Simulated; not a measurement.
# ZrSnTe (P4/nmm): from the first guess to the electronic structure

What volume does ZrSnTe (P4/nmm) take, and is it a metal or an insulator at this level? The pressure is brought towards zero step by step, and the electronic structure follows.

Program: an electronic-structure code. Level of theory: DFT r²SCAN, scalar-relativistic, plane waves, PAW (the target; the first runs use scalar-relativistic PBE). These are calculated values, not measurements.

1 further run of the same task is left out (it didn't finish). Runs told in other sessions of the task aren't counted.

## 1. The starting structure

It takes space group P4/nmm (No. 129, tetragonal). Conventional cell: a = 4.097 Å, b = 4.097 Å, c = 8.786 Å, α = 90.00°, β = 90.00°, γ = 90.00°. Sn (site symmetry -4m2) is surrounded by 4 Sn at 2.90 Å and 4 Zr at 3.09 Å. Te (site symmetry 4mm) is surrounded by 5 Zr at 3.07 to 3.13 Å. Around Zr (site symmetry 4mm) lie 5 Te at 3.07 to 3.13 Å and 4 Sn at 3.09 Å.

Structure file:

```
CELL_PARAMETERS angstrom
4.09708 0.00000 0.00000
0.00000 4.09708 0.00000
0.00000 0.00000 8.78584
ATOMIC_POSITIONS crystal
Sn 0.00000 0.00000 0.00000
Sn 0.50000 0.50000 0.00000
Te 0.50000 0.00000 0.61941
Te 0.00000 0.50000 0.38059
Zr 0.50000 0.00000 0.26357
Zr 0.00000 0.50000 0.73643
```

## 2. Relaxing cell and atoms (PBE, 6×6×2 mesh)

Contents of input.yaml:

```yaml
crystal:
  lattice:
    - [4.09707926, 0.0, 0.0]
    - [0.0, 4.09707926, 0.0]
    - [0.0, 0.0, 8.78583658]
  atoms:
    - { symbol: Sn, position: [0.0, 0.0, 0.0] }
    - { symbol: Sn, position: [0.5, 0.5, 0.0] }
    - { symbol: Te, position: [0.5, 0.0, 0.61941346] }
    - { symbol: Te, position: [0.0, 0.5, 0.38058654] }
    - { symbol: Zr, position: [0.5, 0.0, 0.26356537] }
    - { symbol: Zr, position: [0.0, 0.5, 0.73643463] }
basis:
  ecutwfc: 420
  ecutrho_ratio: 4
kpoints:
  mp_grid: { grid: [6, 6, 2] }
hamiltonian:
  xc: pbe
scf:
  occupations: { method: gaussian, width: 0.05 }
output:
  forces: true
  stress: true
  eigenvalues: true
relax:
  f_tol: 0.03
  max_steps: 60
  cell: { stress_tol: 0.3 }
```

Command:

```
dft run input.yaml --threads 4 --pin off --max-ram 7168MiB --backend cpu --events-out ev --progress --plain --runs-dir out
```

Output, shortened:

```text
Warning: RAYON_NUM_THREADS=4 ignored (pool sized by the plan → 4); use --threads N
[...]
Pseudopotentials: kind: paw
Pseudopotential: Sn, paw, valence charge 14, recommended cutoff 420 eV (normal), Sn.paw
Pseudopotential: Te, paw, valence charge 16, recommended cutoff 420 eV (normal), Te.paw
Pseudopotential: Zr, paw, valence charge 12, recommended cutoff 420 eV (normal), Zr.paw
Functional definition: PBE
[...]
Crystal: 6 atoms, lattice volume = 147.480 Å³
Basis set: ecut = 420 eV, 2901 PW (Γ), exchange–correlation on 60×60×120 points (8 copies of the dense FFT grid, shifted against one another)
Bands: 51, of which v1, the nominal top of the filled ones, is band 42 counted from 1 (41 counted from 0)
Symmetry: 16 space group operations
Space group: P4/nmm (ITA 129), of the structure as read, at distance tolerance 5.3e-5 Å
k-points: 20 of 72
[...]
SCF iter   1: F=—  HF=-34380.092099 eV  |F-HF|=—  |Δ(HF+E_count)|=         —  Δρ=2.91e-3  dr2=2.10e-2  ethr=1.77e-3  ⟨swp⟩=8.1  Hψ=4314  notcnv=0
[...]
relax step   1: F+E_penalty+E_count = -34380.09462339 eV  Δ(F+E_penalty+E_count) = +0.000e0 eV  max|allowed force component| = 3.890e-2 eV/Å  Δτ_max = 0.0000 Å  P = +0.468 GPa  Ω = 147.480 Å³  (7 SCF iters, dr2 threshold 1.00e-7 eV, accepted)
[...]
Entropy (-TS):   -0.002702 eV (-0.450 meV/atom)
Fermi energy:    13.273476 eV
[...]
--- Forces (eV/Å), atoms counted from 1 ---
  atom   1  Sn    -0.00000000     0.00000000    -0.00000000
  atom   2  Sn     0.00000000    -0.00000000     0.00000000
  atom   3  Te     0.00000000     0.00000000    -0.00333028
  atom   4  Te    -0.00000000    -0.00000000     0.00333028
  atom   5  Zr     0.00000000     0.00000000    -0.00660543
  atom   6  Zr    -0.00000000    -0.00000000     0.00660543
[...]
--- Stress (GPa, compression-positive) ---
       -0.030532       0.000000      -0.000000
        0.000000      -0.030532      -0.000000
       -0.000000      -0.000000      -0.007347
  P = ⅓ Tr σ = -0.0228 GPa (-0.228 kbar)
--- Band table (eV; the first three rows and the last of 20) ---
[...]
--- Relaxed structure (3 steps of the walk, 2 accepted, 1 SCFs on fresh bases) ---
  F+E_penalty+E_count = -34380.09602265 eV   max|allowed force component| = 6.605e-3 eV/Å   (the final SCF, on the basis selected at the relaxed cell)
  cell:  # Å, volume = 148.3185 Å³
    - [4.1036688425658125, -1.8668707311676255e-35, -7.467482924670502e-35]
    - [-1.8668707311676255e-35, 4.1036688425658125, -3.733741462335251e-35]
    - [-4.003344851088839e-34, -8.006689702177677e-35, 8.807458002148262]
  atoms:
    - { symbol: Sn, position: [1.5179469041442094e-35, -1.9586411666376897e-36, 1.75366789659749e-34] }
    - { symbol: Sn, position: [0.5, 0.5, -1.3152509224481177e-34] }
    - { symbol: Te, position: [0.5, 9.793205833188428e-37, 0.6189297947573705] }
    - { symbol: Te, position: [-2.595199545794939e-35, 0.5, 0.3810702052426294] }
    - { symbol: Zr, position: [0.5, 9.793205833188442e-37, 0.2637234406277412] }
    - { symbol: Zr, position: [1.5179469041442096e-35, 0.5, 0.7362765593722588] }
```

Wall time 14 s (4 threads of Arm Neoverse V1, shared host); peak memory 0.61 GiB.

The steps of the relaxation:

```csv
step,energy from step 1 (meV/atom),largest force component (eV/Å),pressure (GPa),volume (Å³/atom)
1,0.0,0.039,0.47,24.580
2,0.3,0.077,-0.59,24.885
3,-0.2,0.007,-0.02,24.720
4,-0.2,0.007,-0.02,24.720
```

Step 1 is the start. Step 2 was tried and not accepted. Step 4 repeats the geometry before it on a plane-wave basis chosen anew for the final cell, which leaves the energy as it was. The run keeps the 16 symmetry operations that it found, so it can't reach a distortion that breaks them.

This gives: volume 24.720 Å³/atom, pressure -0.02 GPa, gap on the mesh 0.04 eV.

## 3. First run at r²SCAN

Contents of input.yaml:

```yaml
crystal:
  lattice:
    - [4.1036688426, 0.0, 0.0]
    - [0.0, 4.1036688426, 0.0]
    - [0.0, 0.0, 8.8074580021]
  atoms:
    - { symbol: Sn, position: [0.0, 0.0, 0.0] }
    - { symbol: Sn, position: [0.5, 0.5, 0.0] }
    - { symbol: Te, position: [0.5, 0.0, 0.6189297948] }
    - { symbol: Te, position: [0.0, 0.5, 0.3810702052] }
    - { symbol: Zr, position: [0.5, 0.0, 0.2637234406] }
    - { symbol: Zr, position: [0.0, 0.5, 0.7362765594] }
basis:
  ecutwfc: 500
  ecutrho_ratio: 4
kpoints:
  mp_grid: { grid: [8, 8, 4] }
hamiltonian:
  xc: r2scan
scf:
  occupations: { method: gaussian, width: 0.05 }
output:
  forces: true
  stress: true
  eigenvalues: true
relax:
  f_tol: 0.02
  max_steps: 40
  cell: { stress_tol: 0.2, fix: [volume] }
```

Command:

```
dft run input.yaml --threads 4 --pin off --max-ram 7168MiB --backend cpu --events-out ev --progress --plain --runs-dir out
```

Output, shortened:

```text
Warning: RAYON_NUM_THREADS=4 ignored (pool sized by the plan → 4); use --threads N
[...]
Pseudopotentials: kind: paw
Pseudopotential: Sn, paw, valence charge 14, recommended cutoff 500 eV (meta_gga), Sn.paw
Pseudopotential: Te, paw, valence charge 16, recommended cutoff 500 eV (meta_gga), Te.paw
Pseudopotential: Zr, paw, valence charge 12, recommended cutoff 500 eV (meta_gga), Zr.paw
Functional definition: r2SCAN
[...]
Crystal: 6 atoms, lattice volume = 148.318 Å³
Basis set: ecut = 500 eV, 3801 PW (Γ), exchange–correlation on 120×120×288 points (64 copies of the dense FFT grid, shifted against one another)
Bands: 51, of which v1, the nominal top of the filled ones, is band 42 counted from 1 (41 counted from 0)
Symmetry: 16 space group operations
Space group: P4/nmm (ITA 129), of the structure as read, at distance tolerance 5.3e-5 Å
k-points: 45 of 256
[...]
       -0.000000      -0.000000      -0.597109
  P = ⅓ Tr σ = -0.5676 GPa (-5.676 kbar)
--- Band table (eV; the first three rows and the last of 45) ---
[...]
--- Relaxed structure (3 steps of the walk, 2 accepted, 1 SCFs on fresh bases) ---
  F+E_penalty+E_count = -34461.66825929 eV   max|allowed force component| = 2.810e-3 eV/Å   (the final SCF, on the basis selected at the relaxed cell)
  cell:  # Å, volume = 148.3185 Å³
    - [4.1013362093535415, 0.0, -1.1944584521895706e-33]
    - [0.0, 4.1013362093535415, -9.33170665773102e-36]
    - [-2.563594445951362e-33, -2.0028081608995016e-35, 8.817479327180944]
  atoms:
    - { symbol: Sn, position: [-2.375927668004265e-34, 5.4334074472960274e-71, 3.2826790574593984e-20] }
    - { symbol: Sn, position: [0.5, 0.5, 3.282679057459383e-20] }
    - { symbol: Te, position: [0.5, 6.681911775230489e-52, 0.6200205784426178] }
    - { symbol: Te, position: [2.2585979066213395e-34, 0.5, 0.37997942155738235] }
    - { symbol: Zr, position: [0.5, 3.3409558876152446e-52, 0.26320696516520453] }
    - { symbol: Zr, position: [-1.4666220172865793e-35, 0.5, 0.7367930348347956] }
```

Run time: 56 s. Hardware: 4 threads of Arm Neoverse V1, shared host; peak memory 1 GiB.

Step by step:

```csv
step,energy from step 1 (meV/atom),largest force component (eV/Å),pressure (GPa),volume (Å³/atom)
1,0.0,0.074,-0.60,24.720
2,0.1,0.089,-0.53,24.720
3,-0.1,0.003,-0.57,24.720
4,-0.1,0.003,-0.57,24.720
```

Step 1 is the start. Step 2 was tried and not accepted. Step 4 repeats the geometry before it on a plane-wave basis chosen anew for the final cell, which leaves the energy as it was. The run keeps the 16 symmetry operations that it found, so it can't reach a distortion that breaks them.

Result: volume 24.720 Å³/atom, pressure -0.57 GPa, a metal on this mesh.

## 4. Volume 24.621 Å³/atom, shape and atoms relaxed

Contents of input.yaml:

```yaml
crystal:
  lattice:
    - [4.0958604536, 0.0, 0.0]
    - [0.0, 4.0958604536, 0.0]
    - [0.0, 0.0, 8.8057069776]
  atoms:
    - { symbol: Sn, position: [0.0, 0.0, 0.0] }
    - { symbol: Sn, position: [0.5, 0.5, 0.0] }
    - { symbol: Te, position: [0.5, 0.0, 0.6200205784] }
    - { symbol: Te, position: [0.0, 0.5, 0.3799794216] }
    - { symbol: Zr, position: [0.5, 0.0, 0.2632069652] }
    - { symbol: Zr, position: [0.0, 0.5, 0.7367930348] }
basis:
  ecutwfc: 500
  ecutrho_ratio: 4
kpoints:
  mp_grid: { grid: [8, 8, 4] }
hamiltonian:
  xc: r2scan
scf:
  occupations: { method: gaussian, width: 0.05 }
output:
  forces: true
  stress: true
  eigenvalues: true
relax:
  f_tol: 0.01
  max_steps: 40
  cell: { stress_tol: 0.1, fix: [volume] }
```

Command:

```
dft run input.yaml --threads 4 --pin off --max-ram 7168MiB --backend cpu --events-out ev --progress --plain --runs-dir out
```

Output, shortened:

```text
Warning: RAYON_NUM_THREADS=4 ignored (pool sized by the plan → 4); use --threads N
[...]
Pseudopotentials: kind: paw
Pseudopotential: Sn, paw, valence charge 14, recommended cutoff 500 eV (meta_gga), Sn.paw
Pseudopotential: Te, paw, valence charge 16, recommended cutoff 500 eV (meta_gga), Te.paw
Pseudopotential: Zr, paw, valence charge 12, recommended cutoff 500 eV (meta_gga), Zr.paw
Functional definition: r2SCAN
[...]
Crystal: 6 atoms, lattice volume = 147.725 Å³
Basis set: ecut = 500 eV, 3801 PW (Γ), exchange–correlation on 120×120×288 points (64 copies of the dense FFT grid, shifted against one another)
Bands: 51, of which v1, the nominal top of the filled ones, is band 42 counted from 1 (41 counted from 0)
Symmetry: 16 space group operations
Space group: P4/nmm (ITA 129), of the structure as read, at distance tolerance 5.3e-5 Å
k-points: 45 of 256
[...]
       -0.000000      -0.000000      -0.226422
  P = ⅓ Tr σ = -0.2272 GPa (-2.272 kbar)
--- Band table (eV; the first three rows and the last of 45) ---
[...]
--- Relaxed structure (3 steps of the walk, 2 accepted, 1 SCFs on fresh bases) ---
  F+E_penalty+E_count = -34461.66975389 eV   max|allowed force component| = 1.212e-3 eV/Å   (the final SCF, on the basis selected at the relaxed cell)
  cell:  # Å, volume = 147.7252 Å³
    - [4.096486894577809, -1.865280454079103e-34, -9.326402270395515e-35]
    - [-1.865280454079103e-34, 4.096486894577809, 7.461121816316413e-35]
    - [-2.00508700134408e-34, 1.604069601075264e-34, 8.803014019436471]
  atoms:
    - { symbol: Sn, position: [-1.1755344000394753e-35, 0.0, 1.312283010974423e-34] }
    - { symbol: Sn, position: [0.5, 0.5, -1.312283010974423e-34] }
    - { symbol: Te, position: [0.5, 5.345529420184391e-51, 0.6199158857025394] }
    - { symbol: Te, position: [1.4694180000493388e-36, 0.5, 0.3800841142974604] }
    - { symbol: Zr, position: [0.5, -1.3363823550460978e-51, 0.2633507893046849] }
    - { symbol: Zr, position: [-3.6735450001232667e-37, 0.5, 0.7366492106953149] }
```

It took 54 s on 4 threads of Arm Neoverse V1, shared host; peak memory 1 GiB.

The steps of the relaxation:

```csv
step,energy from step 1 (meV/atom),largest force component (eV/Å),pressure (GPa),volume (Å³/atom)
1,0.0,0.011,-0.22,24.621
2,0.0,0.019,-0.23,24.621
3,0.0,0.001,-0.23,24.621
4,0.0,0.001,-0.23,24.621
```

Step 1 is the start. Step 2 was tried and not accepted. Step 4 repeats the geometry before it on a plane-wave basis chosen anew for the final cell, which leaves the energy as it was.

Read off: volume 24.621 Å³/atom, pressure -0.23 GPa, no gap.

## 5. Volume 24.556 Å³/atom, shape and atoms relaxed

Contents of input.yaml:

```yaml
crystal:
  lattice:
    - [4.0928890229, 0.0, 0.0]
    - [0.0, 4.0928890229, 0.0]
    - [0.0, 0.0, 8.7952824886]
  atoms:
    - { symbol: Sn, position: [0.0, 0.0, 0.0] }
    - { symbol: Sn, position: [0.5, 0.5, 0.0] }
    - { symbol: Te, position: [0.5, 0.0, 0.6199158857] }
    - { symbol: Te, position: [0.0, 0.5, 0.3800841143] }
    - { symbol: Zr, position: [0.5, 0.0, 0.2633507893] }
    - { symbol: Zr, position: [0.0, 0.5, 0.7366492107] }
basis:
  ecutwfc: 500
  ecutrho_ratio: 4
kpoints:
  mp_grid: { grid: [8, 8, 4] }
hamiltonian:
  xc: r2scan
scf:
  occupations: { method: gaussian, width: 0.05 }
output:
  forces: true
  stress: true
  eigenvalues: true
relax:
  f_tol: 0.01
  max_steps: 40
  cell: { stress_tol: 0.1, fix: [volume] }
```

Command:

```
dft run input.yaml --threads 4 --pin off --max-ram 7168MiB --backend cpu --events-out ev --progress --plain --runs-dir out
```

Output, shortened:

```text
Warning: RAYON_NUM_THREADS=4 ignored (pool sized by the plan → 4); use --threads N
[...]
Pseudopotentials: kind: paw
Pseudopotential: Sn, paw, valence charge 14, recommended cutoff 500 eV (meta_gga), Sn.paw
Pseudopotential: Te, paw, valence charge 16, recommended cutoff 500 eV (meta_gga), Te.paw
Pseudopotential: Zr, paw, valence charge 12, recommended cutoff 500 eV (meta_gga), Zr.paw
Functional definition: r2SCAN
[...]
Crystal: 6 atoms, lattice volume = 147.336 Å³
Basis set: ecut = 500 eV, 3801 PW (Γ), exchange–correlation on 120×120×288 points (64 copies of the dense FFT grid, shifted against one another)
Bands: 51, of which v1, the nominal top of the filled ones, is band 42 counted from 1 (41 counted from 0)
Symmetry: 16 space group operations
Space group: P4/nmm (ITA 129), of the structure as read, at distance tolerance 5.3e-5 Å
k-points: 45 of 256
[...]
  atom   5  Zr     0.00000000     0.00000000     0.00585558
  atom   6  Zr     0.00000000     0.00000000    -0.00585558
[...]
--- Stress (GPa, compression-positive) ---
        0.003085       0.000000       0.000000
        0.000000       0.003085       0.000000
        0.000000       0.000000       0.008375
  P = ⅓ Tr σ = 0.0048 GPa (0.048 kbar)
--- Band table (eV; the first three rows and the last of 45) ---
[...]
--- Relaxed structure (1 steps of the walk, 1 accepted, 1 SCFs on fresh bases) ---
  F+E_penalty+E_count = -34461.67002703 eV   max|allowed force component| = 5.856e-3 eV/Å   (the final SCF, on the basis selected at the relaxed cell)
  cell:  # Å, volume = 147.3363 Å³
    - [4.0928890229, 0.0, 0.0]
    - [0.0, 4.0928890229, 0.0]
    - [0.0, 0.0, 8.7952824886]
  atoms:
    - { symbol: Sn, position: [0.0, 0.0, 0.0] }
    - { symbol: Sn, position: [0.5, 0.5, 0.0] }
    - { symbol: Te, position: [0.5, 0.0, 0.6199158857] }
    - { symbol: Te, position: [0.0, 0.5, 0.3800841143] }
    - { symbol: Zr, position: [0.5, 0.0, 0.2633507893] }
    - { symbol: Zr, position: [0.0, 0.5, 0.7366492107] }
```

It took 30 s on 4 threads of Arm Neoverse V1, shared host; peak memory 0.99 GiB.

Step by step:

```csv
step,energy from step 1 (meV/atom),largest force component (eV/Å),pressure (GPa),volume (Å³/atom)
1,0.0,0.006,0.00,24.556
2,0.0,0.006,0.00,24.556
```

Step 1 is the start. Step 2 repeats the geometry before it on a plane-wave basis chosen anew for the final cell, which leaves the energy as it was. The run keeps the 16 symmetry operations that it found, so it can't reach a distortion that breaks them.

Read off: volume 24.556 Å³/atom, pressure 0.00 GPa, no gap.

## 6. The volume search in one table

```csv
step,level,mesh,relaxed,volume (Å³/atom),pressure (GPa)
2,PBE,6×6×2,all,24.720,-0.02
3,r²SCAN,8×8×4,"shape, atoms",24.720,-0.57
4,r²SCAN,8×8×4,"shape, atoms",24.621,-0.23
5,r²SCAN,8×8×4,"shape, atoms",24.556,0.00
```

(Part 1 of 2 ends here.)
